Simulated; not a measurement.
# KCaF3: freezing in a mode, part 2 of 4

Aim: for KCaF3, freeze in mode 11 at growing amplitude.

DFT PBE, scalar-relativistic, plane waves, PAW. Earlier steps stand in the parts before.

## (10) Changed: mp_grid.shift [0.5, 0.5, 0.5]

input.yaml

```yaml
crystal:
  lattice:
    - [4.4780305523, 0.0, 0.0]
    - [0.0, 4.4780305523, 0.0]
    - [0.0, 0.0, 8.9560611045]
  atoms:
    - { symbol: K, position: [0.5, 0.4999993132, 0.25] }
    - { symbol: K, position: [0.5, 0.4999993132, 0.75] }
    - { symbol: Ca, position: [0.0, 4.51e-07, 0.0] }
    - { symbol: Ca, position: [0.0, 4.51e-07, 0.5] }
    - { symbol: F, position: [0.0, 0.5000003341, 0.5] }
    - { symbol: F, position: [0.0, 0.5000003341, 0.0] }
    - { symbol: F, position: [0.0, -0.0066992456, 0.25] }
    - { symbol: F, position: [0.0, -0.0066992456, 0.75] }
    - { symbol: F, position: [0.5, 0.0066993737, 0.5] }
    - { symbol: F, position: [0.5, 0.0066993737, 0.0] }
basis:
  ecutwfc: 420
kpoints:
  mp_grid: { grid: [6, 6, 4], shift: [0.5, 0.5, 0.5] }
hamiltonian:
  xc: pbe
scf:
  occupations: { method: gaussian, width: 0.05 }
output:
  forces: true
  eigenvalues: true
  stress: true
```

On the command line:

```bash
$ dft run input.yaml --threads 2 --pin off --max-ram 5120MiB --backend cpu --events-out ev --progress --plain --runs-dir out
```

Standard output:

```text
Warning: RAYON_NUM_THREADS=2 ignored (pool sized by the plan → 2); use --threads N
Engine: dft, aarch64-unknown-linux-gnu
Pseudopotentials: kind: paw
Pseudopotential: K, paw, valence charge 9, recommended cutoff 420 eV (normal), K.paw
Pseudopotential: Ca, paw, valence charge 10, recommended cutoff 420 eV (normal), Ca.paw
Pseudopotential: F, paw, valence charge 7, recommended cutoff 420 eV (normal), F.paw
Functional definition: PBE
  parameter kappa = 0.804
  parameter beta = 0.06672455060314922
  exchange = pbe_x(kappa = kappa, mu = beta*pi^2/3)
  correlation = pbe_c(beta = beta)
Crystal: 10 atoms, lattice volume = 179.594 Å³
Basis set: ecut = 420 eV, 3493 PW (Γ), exchange–correlation on 60×60×120 points (8 copies of the dense FFT grid, shifted against one another)
Bands: 50, of which v1, the nominal top of the filled ones, is band 40 counted from 1 (39 counted from 0)
Symmetry: 8 space group operations
Space group: P-4m2 (ITA 115), of the structure as read, at distance tolerance 5.6e-5 Å
k-points: 18 of 144 (time reversal used)
Non-local potential: K, projectors of the file, l = 0: 3, l = 1: 2, l = 2: 2
Non-local potential: Ca, projectors of the file, l = 0: 3, l = 1: 2, l = 2: 2
Non-local potential: F, projectors of the file, l = 0: 2, l = 1: 2, l = 2: 1
PAW form: soft (Blöchl's): semilocal exchange-correlation on the pseudo side does not see the compensation charge
PAW one-centre angular grid: K, 110 points (default); XC on 64 Gauss nodes
PAW one-centre angular grid: Ca, 110 points (default); XC on 64 Gauss nodes
PAW one-centre angular grid: F, 110 points (default); XC on 64 Gauss nodes
Initial density: superposition of atomic densities (neutral atoms: chi_scale 0, normalization atom), corrected by the library's trained network
Initial wavefunctions: pseudopotential atomic-orbital guess
Functional: x = pbe(κ = 0.804, μ = 0.2195149727645171), c = pbe(β = 0.06672455060314922)
SCF iter   1: F=—  HF=-11577.160722 eV  |F-HF|=—  |Δ(HF+E_count)|=         —  Δρ=4.15e-4  dr2=1.24e-4  ethr=1.77e-3  ⟨swp⟩=9.3  Hψ=4273  notcnv=0  defer=1
preconditioner: auto → Resta (q_TF=auto, 2.384 Å⁻¹)  ε∞=2.9  [insulator: Δε(μ)=6.405 eV  Ē_g=17.274 eV  σ=0.050 eV  W_gap=1.00  n_scr=38 (ndim 8)  ℏωp=23.5 eV  f_vac=0.109  D(μ)=0.00/eV (n_scr^D=0)  ε∞_Penn≈2.9]
SCF iter   2: F=—  HF=-11577.162844 eV  |F-HF|=—  |Δ(HF+E_count)|=   2.12e-3  Δρ=2.75e-4  dr2=7.73e-5  ethr=1.55e-7  ⟨swp⟩=3.2  Hψ=2152  notcnv=0  defer=1
SCF iter   3: F=—  HF=-11577.166852 eV  |F-HF|=—  |Δ(HF+E_count)|=   4.01e-3  Δρ=1.18e-4  dr2=2.22e-5  ethr=9.67e-8  ⟨swp⟩=2.0  Hψ=1582  notcnv=0  defer=1
automatic band count: iteration 3 solves 49 bands in place of 50: the levels show a gap, and the empty bands left out lie too high to hold charge; the band table lists the bands solved (type scf.n_extra_bands for more)
SCF iter   4: F=—  HF=-11577.166917 eV  |F-HF|=—  |Δ(HF+E_count)|=   6.53e-5  Δρ=5.21e-5  dr2=4.10e-6  ethr=2.78e-8  ⟨swp⟩=2.6  Hψ=1693  notcnv=0  defer=1
SCF iter   5: F=—  HF=-11577.166919 eV  |F-HF|=—  |Δ(HF+E_count)|=   1.57e-6  Δρ=1.01e-5  dr2=1.51e-7  ethr=5.13e-9  ⟨swp⟩=2.0  Hψ=1186  notcnv=0  defer=1
SCF iter   6: F=-11577.166919 eV  HF=-11577.166919 eV  |F-HF|=3.69e-8  |Δ(HF+E_count)|=   3.09e-7  Δρ=6.84e-6  dr2=5.56e-8  ethr=1.25e-10  ⟨swp⟩=8.0  Hψ=3621  notcnv=0
SCF 1 converged in 6 iterations: F = -11577.166919 eV  dr2 = 5.56e-8
SCF converged after 6 iterations
Free energy (F): -11577.166919 eV
Harris-Foulkes:  -11577.166919 eV  (|F-HF|=3.69e-8)
Internal energy: -11577.166919 eV  (E = F + TS)
E sigma→0 (E₀):  -11577.166919 eV
Fermi energy:    4.359308 eV
--- Per-component energies (eV) ---
  E_band       = -730.083968
  E_kinetic    = 2308.650445
  E_local      = -6485.255177  (includes V_loc(G=0)·N_el)
  E_nonlocal   = 592.028043
  E_hartree    = 2365.015978
  E_xc         = -1029.396684
  E_vxc        = -1293.057242  (∫ρ·V_xc dr)
  E_paw        = -4483.086309  (= ΣΔE_a)
  E_vpaw       = -582.486976  (= ΣTr[D̂ρ^β])
  E_aug_tail   = 0.012388  (compensation charges beyond the density's cutoff)
  E_ewald      = -4845.135602
  E_smearing   = -0.000000  (= −TS)
  E_closure    = 0.000000  (closes the sum)
  Σ components = -11577.166919   (vs F -11577.166919, Δ=0.00e0)
--- Forces (eV/Å), atoms counted from 1 ---
  atom   1  K      0.00000000     0.00000230    -0.00000000
  atom   2  K      0.00000000     0.00000230    -0.00000000
  atom   3  Ca     0.00000000    -0.00000904    -0.00000000
  atom   4  Ca     0.00000000    -0.00000904    -0.00000000
  atom   5  F      0.00000000    -0.00000453    -0.00000000
  atom   6  F      0.00000000    -0.00000453    -0.00000000
  atom   7  F     -0.00000000     0.00977433     0.00000000
  atom   8  F     -0.00000000     0.00977433     0.00000000
  atom   9  F      0.00000000    -0.00976212     0.00000000
  atom  10  F      0.00000000    -0.00976212     0.00000000
  max |Σ_I F_I| component: 1.86e-6 eV/Å
--- Stress (GPa, compression-positive) ---
       -0.045304      -0.000000       0.000000
       -0.000000      -0.034261       0.000000
        0.000000       0.000000      -0.045275
  P = ⅓ Tr σ = -0.0416 GPa (-0.416 kbar)
--- Band table (eV; the first three rows and the last of 18) ---
  k-point 0: bands = ["-34.3067", "-34.3022", "-25.5242", "-25.5212", "-18.3858", "-18.0435", "-18.0197", "-17.9495", "-17.9460", "-17.9356", "-15.4207", "-15.4000", "-15.3959", "-15.3937", "-15.3899", "-14.7569", "-9.0014", "-8.9822", "-8.9811", "-8.9782", "-8.9768", "-8.9733", "-0.2424", "0.2529", "0.2539", "0.3043", "0.3084", "0.3695", "0.3925", "0.4652", "0.6823", "0.7442", "0.7599", "0.8040", "0.8199", "0.8533", "0.8993", "0.9090", "0.9601", "0.9707", "7.5627", "9.3161", "10.1444", "10.1641", "10.2118", "10.2591", "10.3822", "10.3919", "10.4627"]
  k-point 1: bands = ["-34.3054", "-34.3035", "-25.5233", "-25.5221", "-18.2805", "-18.1208", "-18.0161", "-18.0021", "-17.9476", "-17.9467", "-15.3989", "-15.3971", "-15.3929", "-15.3911", "-15.2099", "-14.9375", "-8.9957", "-8.9875", "-8.9806", "-8.9784", "-8.9764", "-8.9746", "-0.0489", "0.1572", "0.2928", "0.3012", "0.3184", "0.3461", "0.4364", "0.5585", "0.6457", "0.6716", "0.7145", "0.7658", "0.8208", "0.8331", "0.8764", "0.9149", "0.9231", "0.9451", "7.9342", "8.5788", "10.2232", "10.3243", "10.3473", "10.3915", "10.5328", "10.5769", "10.5778"]
  k-point 2: bands = ["-34.3046", "-34.3001", "-25.5228", "-25.5199", "-18.3861", "-18.2013", "-18.1994", "-18.0054", "-17.9783", "-17.9377", "-15.4185", "-15.3952", "-15.3912", "-15.0702", "-15.0672", "-14.7557", "-9.0076", "-8.9942", "-8.9914", "-8.9787", "-8.9755", "-8.9711", "-0.2646", "-0.0006", "0.0685", "0.1627", "0.3058", "0.3325", "0.3726", "0.4307", "0.5433", "0.6269", "0.6515", "0.7328", "0.7338", "0.8179", "0.8377", "0.9070", "0.9408", "1.0153", "8.1981", "9.7441", "10.2722", "10.4535", "10.4774", "10.4962", "10.5767", "10.6103", "10.7098"]
  k-point 17: bands = ["-34.2970", "-34.2952", "-25.5180", "-25.5170", "-18.3773", "-18.3756", "-18.3713", "-18.3694", "-18.2742", "-18.1034", "-15.2036", "-14.9324", "-14.7746", "-14.7735", "-14.7701", "-14.7691", "-9.0239", "-9.0222", "-9.0175", "-9.0152", "-9.0086", "-8.9841", "-0.3915", "-0.3557", "-0.1440", "-0.0894", "-0.0705", "-0.0670", "0.0334", "0.0553", "0.1031", "0.2041", "0.2290", "0.4159", "0.9073", "0.9111", "1.0589", "1.0658", "1.1389", "1.1426", "10.3687", "10.6414", "10.6463", "10.7112", "10.7391", "10.8466", "10.9157", "11.0850", "11.1303"]
```

Wall time 7.4 s (2 threads of Arm Neoverse V1, shared host); peak memory 0.43 GiB.

| run | ending | energy change | pressure (GPa) | gap (eV) | force (eV/Å) | cycles | time |
| --- | --- | --- | --- | --- | --- | --- | --- |
| step 9 | converged | 0 | 0.0 | 6.16 | 0.01 | 6 | 17 s |
| variant | converged | 0.0 meV/atom | 0.0 | 6.41 | 0.01 | 6 | 7.4 s |

Changing the k-point mesh moves the energy by 0.0 meV/atom, and the gap on the mesh goes from 6.16 to 6.41 eV. Sampling errors of the energy have no fixed sign. A gap read on a mesh depends on which points the mesh holds, and a coarse mesh shifts the density too. Cost: 7.4 s against 17 s.

## (11) x = 0.105 Å

input.yaml

```yaml
crystal:
  lattice:
    - [4.4780305523, 0.0, 0.0]
    - [0.0, 4.4780305523, 0.0]
    - [0.0, 0.0, 8.9560611045]
  atoms:
    - { symbol: K, position: [0.5, 0.499997596, 0.25] }
    - { symbol: K, position: [0.5, 0.499997596, 0.75] }
    - { symbol: Ca, position: [0.0, 1.5784e-06, 0.0] }
    - { symbol: Ca, position: [0.0, 1.5784e-06, 0.5] }
    - { symbol: F, position: [0.0, 0.5000011693, 0.5] }
    - { symbol: F, position: [0.0, 0.5000011693, 0.0] }
    - { symbol: F, position: [0.0, -0.0234473596, 0.25] }
    - { symbol: F, position: [0.0, -0.0234473596, 0.75] }
    - { symbol: F, position: [0.5, 0.0234478079, 0.5] }
    - { symbol: F, position: [0.5, 0.0234478079, 0.0] }
basis:
  ecutwfc: 420
kpoints:
  mp_grid: { grid: [6, 6, 4] }
hamiltonian:
  xc: pbe
scf:
  occupations: { method: gaussian, width: 0.05 }
output:
  forces: true
  stress: true
  eigenvalues: true
```

On the command line:

```bash
$ dft run input.yaml --threads 2 --pin off --max-ram 5120MiB --backend cpu --events-out ev --progress --plain --runs-dir out
```

Standard output, cut to the lines that bear on the results:

```text
[...]
SCF converged after 7 iterations
Free energy (F): -11577.159736 eV
[...]
E sigma→0 (E₀):  -11577.159736 eV
Fermi energy:    4.260595 eV
[...]
--- Forces (eV/Å), atoms counted from 1 ---
  atom   1  K      0.00000000     0.00001205     0.00000000
  atom   2  K      0.00000000     0.00001205     0.00000000
  atom   3  Ca     0.00000000    -0.00004073     0.00000000
[...]
  atom   5  F     -0.00000000    -0.00000208     0.00000000
  atom   6  F     -0.00000000    -0.00000208     0.00000000
  atom   7  F     -0.00000000     0.03721419     0.00000000
  atom   8  F     -0.00000000     0.03721419     0.00000000
[...]
--- Stress (GPa, compression-positive) ---
       -0.128818       0.000000       0.000000
        0.000000       0.004282       0.000000
        0.000000       0.000000      -0.128592
  P = ⅓ Tr σ = -0.0844 GPa (-0.844 kbar)
--- Band table (eV; the first three rows and the last of 48) ---
[...]
```

Run time: 19 s. Hardware: 2 threads of Arm Neoverse V1, shared host; peak memory 0.56 GiB.

## (12) A run with other settings

Edit input.yaml of step 11 so:

```diff
@@ -22,7 +22,12 @@
   xc: pbe
+  pseudopotentials: { kind: nc }
 scf:
   occupations: { method: gaussian, width: 0.05 }
+  max_iter: 50
 output:
   forces: true
+  eigenvalues: true
   stress: true
-  eigenvalues: true
+magnetization:
+  spin_polarized: true
+  spin_orbit: true
```

On the command line:

```bash
$ dft run input.yaml --threads 2 --pin off --max-ram 5120MiB --backend cpu --events-out ev --progress --plain --runs-dir out
```

Standard output:

```text
Error: 2 input errors — fix all and re-run
  1. inconsistent input (magnetization.spin_orbit, magnetization.noncollinear): true requires noncollinear: true — spin–orbit coupling acts on 2-spinor wavefunctions; set both flags
  2. inconsistent input (magnetization.spin_orbit, hamiltonian.pseudopotentials.kind): true requires a fully-relativistic hamiltonian.pseudopotentials.kind (nc_fr or paw_fr), or kind: all_electron without datasets and paw, which then solves Dirac's equation on LAPW. paw_fr resolves this project's PAW files (source: dft) by j as it reads them
```

It took 0.02 s on 2 threads of Arm Neoverse V1, shared host; peak memory 0.031 GiB.

## (13) Why it ended so

The run ended at the input check. It says: «2 input errors — fix all and re-run 1. inconsistent input (magnetization.spin_orbit, magnetization.noncollinear): true requires noncollinear: true — spin–orbit coupling acts on 2-spinor wavefunctions; set both flags»

The suspect setting: magnetization.spin_orbit is true. Spin-orbit coupling was asked of a set-up that can't carry it.

The cure: delete magnetization.spin_orbit (the default then holds).

## (14) At x = 0.075 Å

input.yaml

```yaml
crystal:
  lattice:
    - [4.4780305523, 0.0, 0.0]
    - [0.0, 4.4780305523, 0.0]
    - [0.0, 0.0, 8.9560611045]
  atoms:
    - { symbol: K, position: [0.5, 0.4999982829, 0.25] }
    - { symbol: K, position: [0.5, 0.4999982829, 0.75] }
    - { symbol: Ca, position: [0.0, 1.1274e-06, 0.0] }
    - { symbol: Ca, position: [0.0, 1.1274e-06, 0.5] }
    - { symbol: F, position: [0.0, 0.5000008352, 0.5] }
    - { symbol: F, position: [0.0, 0.5000008352, 0.0] }
    - { symbol: F, position: [0.0, -0.016748114, 0.25] }
    - { symbol: F, position: [0.0, -0.016748114, 0.75] }
    - { symbol: F, position: [0.5, 0.0167484342, 0.5] }
    - { symbol: F, position: [0.5, 0.0167484342, 0.0] }
basis:
  ecutwfc: 420
kpoints:
  mp_grid: { grid: [6, 6, 4] }
hamiltonian:
  xc: pbe
scf:
  occupations: { method: gaussian, width: 0.05 }
output:
  forces: true
  stress: true
  eigenvalues: true
```

On the command line:

```bash
$ dft run input.yaml --threads 2 --pin off --max-ram 5120MiB --backend cpu --events-out ev --progress --plain --runs-dir out
```

Standard output, cut to the lines that bear on the results:

```text
[...]
SCF converged after 6 iterations
Free energy (F): -11577.163479 eV
[...]
E sigma→0 (E₀):  -11577.163479 eV
Fermi energy:    4.258352 eV
[...]
--- Forces (eV/Å), atoms counted from 1 ---
  atom   1  K     -0.00000000     0.00000841     0.00000000
  atom   2  K     -0.00000000     0.00000841     0.00000000
  atom   3  Ca     0.00000000    -0.00002946     0.00000000
[...]
  atom   5  F      0.00000000    -0.00000166     0.00000000
  atom   6  F      0.00000000    -0.00000166     0.00000000
  atom   7  F      0.00000000     0.02543025     0.00000000
  atom   8  F      0.00000000     0.02543025     0.00000000
[...]
--- Stress (GPa, compression-positive) ---
       -0.084968      -0.000000       0.000000
        0.000000      -0.016505       0.000000
        0.000000       0.000000      -0.084712
  P = ⅓ Tr σ = -0.0621 GPa (-0.621 kbar)
--- Band table (eV; the first three rows and the last of 48) ---
[...]
```

Wall time 17 s (2 threads of Arm Neoverse V1, shared host); peak memory 0.56 GiB.

[end of part 2 of 4]
